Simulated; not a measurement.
# ZrZn (Pm-3m): test of the smearing width in Python

How much does the smearing width move the energy of ZrZn (Pm-3m)? The task is a test of the smearing width, for ZrZn (Pm-3m).

Computed with the Python package of the program. Level of theory: DFT r2SCAN, plane waves, norm-conserving potentials.

### 1 The system

It takes space group Pm-3m (No. 221, cubic). Conventional cell: a = 3.336 Å, b = 3.336 Å, c = 3.336 Å, α = 90.00°, β = 90.00°, γ = 90.00°. Zr (site symmetry m-3m) has 8 Zn at 2.89 Å in its first shell of neighbours. Around Zn (site symmetry m-3m) lie 8 Zr at 2.89 Å.

No structure file is read: the coordinates are typed or built in the script.

### 2 Script

File run_smear.py:

```python
"""How the energy of ZrZn depends on the smearing."""

import warnings

import dft as az
from ase import Atoms
import matplotlib.pyplot as plt


def main() -> None:
    warnings.simplefilter("ignore", az.DeckWarning)

    atoms = Atoms(
        ["Zr", "Zn"],
        scaled_positions=[
            (0.5, 0.5, 0.5),
            (0.0, 0.0, 0.0),
        ],
        cell=[
            (3.336, 0.0, 0.0),
            (0.0, 3.336, 0.0),
            (0.0, 0.0, 3.336),
        ],
        pbc=True,
    )
    cell = az.Crystal.from_ase(atoms)

    job = (
        cell.calculation()
        .pseudopotentials("nc")
        .scf(tolerance=1e-05, max_iterations=150)
        .mixing("anderson", beta=0.1)
        .kpoints(9, shift=0.5)
        .functional(az.Functional.R2SCAN)
    )

    rows = []
    for value in [0.3, 0.2, 0.1, 0.05]:
        data = job.occupations("fermi_dirac", width=value).run().report
        rows.append((value, data["free_energy_ev"] / len(data["lattice"]["sites"]), data["n_iterations"], data["n_kpoints"]))

    print("  width (eV)   F/atom (eV)    iterations      k-points")
    for row in rows:
        print(f"{str(row[0]):>12s}  {row[1]:12.5f}  {row[2]:12d}  {row[3]:12d}")

    # differences from the last row
    for row in rows[:-1]:
        shift = 1000 * (row[1] - rows[-1][1])
        print(f"{row[0]}: {shift:+.2f} meV/atom" + ("  (within 1 meV)" if abs(shift) < 1 else ""))
    plt.figure(figsize=(4.5, 3))
    plt.plot([str(row[0]) for row in rows], [1000 * (row[1] - rows[-1][1]) for row in rows], "o-")
    plt.xlabel("width (eV)")
    plt.ylabel("F - F(last) (meV/atom)")
    plt.tight_layout()
    plt.savefig("smear.png", dpi=100)


if __name__ == "__main__":
    main()
```

### 3 The input behind the calls

The engine receives this input (first run):

```yaml
crystal:
  lattice:
    - [3.336, 0.0, 0.0]
    - [0.0, 3.336, 0.0]
    - [0.0, 0.0, 3.336]
  atoms:
    - { symbol: Zr, position: [0.5, 0.5, 0.5] }
    - { symbol: Zn, position: [0.0, 0.0, 0.0] }
kpoints:
  mp_grid:
    grid: [9, 9, 9]
    shift: [0.5, 0.5, 0.5]
hamiltonian:
  xc: r2scan
  pseudopotentials:
    kind: nc
scf:
  max_iter: 150
  convergence:
    dr2_threshold: 1.0e-05
  mixing:
    algorithm: anderson
    beta: 0.1
  occupations:
    method: fermi_dirac
    width: 0.3
```

### 4 Launch

Run with:

```console
$ python run_smear.py
```

Log:

```text
  width (eV)   F/atom (eV)    iterations      k-points
         0.3   -4151.18161            12            35
         0.2   -4151.13133            12            35
         0.1   -4151.10869            12            35
        0.05   -4151.10569            12            35
0.3: -75.92 meV/atom
0.2: -25.64 meV/atom
0.1: -3.00 meV/atom
```

It took 51 s on 1 thread of Arm Neoverse V1, shared host; peak memory 0.48 GiB.

### 5 Inputs of later runs

The engine's inputs for the other runs:

Run 2, against run 1:

```diff
@@ -26 +26 @@
-    width: 0.3
+    width: 0.2
```

Run 3, against run 1:

```diff
@@ -26 +26 @@
-    width: 0.3
+    width: 0.1
```

Run 4, against run 1:

```diff
@@ -26 +26 @@
-    width: 0.3
+    width: 0.05
```

### 6 Run by run

One row for each of the 4 runs:

```
run  width (eV)  energy from run 4 (meV/atom)  the same at zero width (meV/atom)  SCF cycles  CPU time (s)
  1         0.3                        -75.92                              19.76          12            13
  2         0.2                        -25.64                               9.85          12            13
  3         0.1                         -3.00                               1.43          12            12
  4        0.05                          0.00                               0.00          12            12
```

Energies are free energies F = E - TS of the smeared occupations. 

### 7 Outcome

```
                              quantity           value
                         runs compared               4
       last run but one, from the last  -3.00 meV/atom
within 5 meV/atom of the last run from             0.1
```

What this shows: Going from 0.05 to 0.3 eV changes F by -75.9 meV an atom. Notes:
- Such functionals run on norm-conserving files made under PBE, which can move pressures by some GPa.
- For a metal this k-point mesh is coarse: on a finer one energies can move by several to tens of meV an atom and pressures by half a GPa or more, differences at one mesh by less.
- A Fermi-Dirac width this large means warm electrons, whose thermal share enters the free energy.
- The narrowest width needs the finest mesh, so the last row is no converged reference.
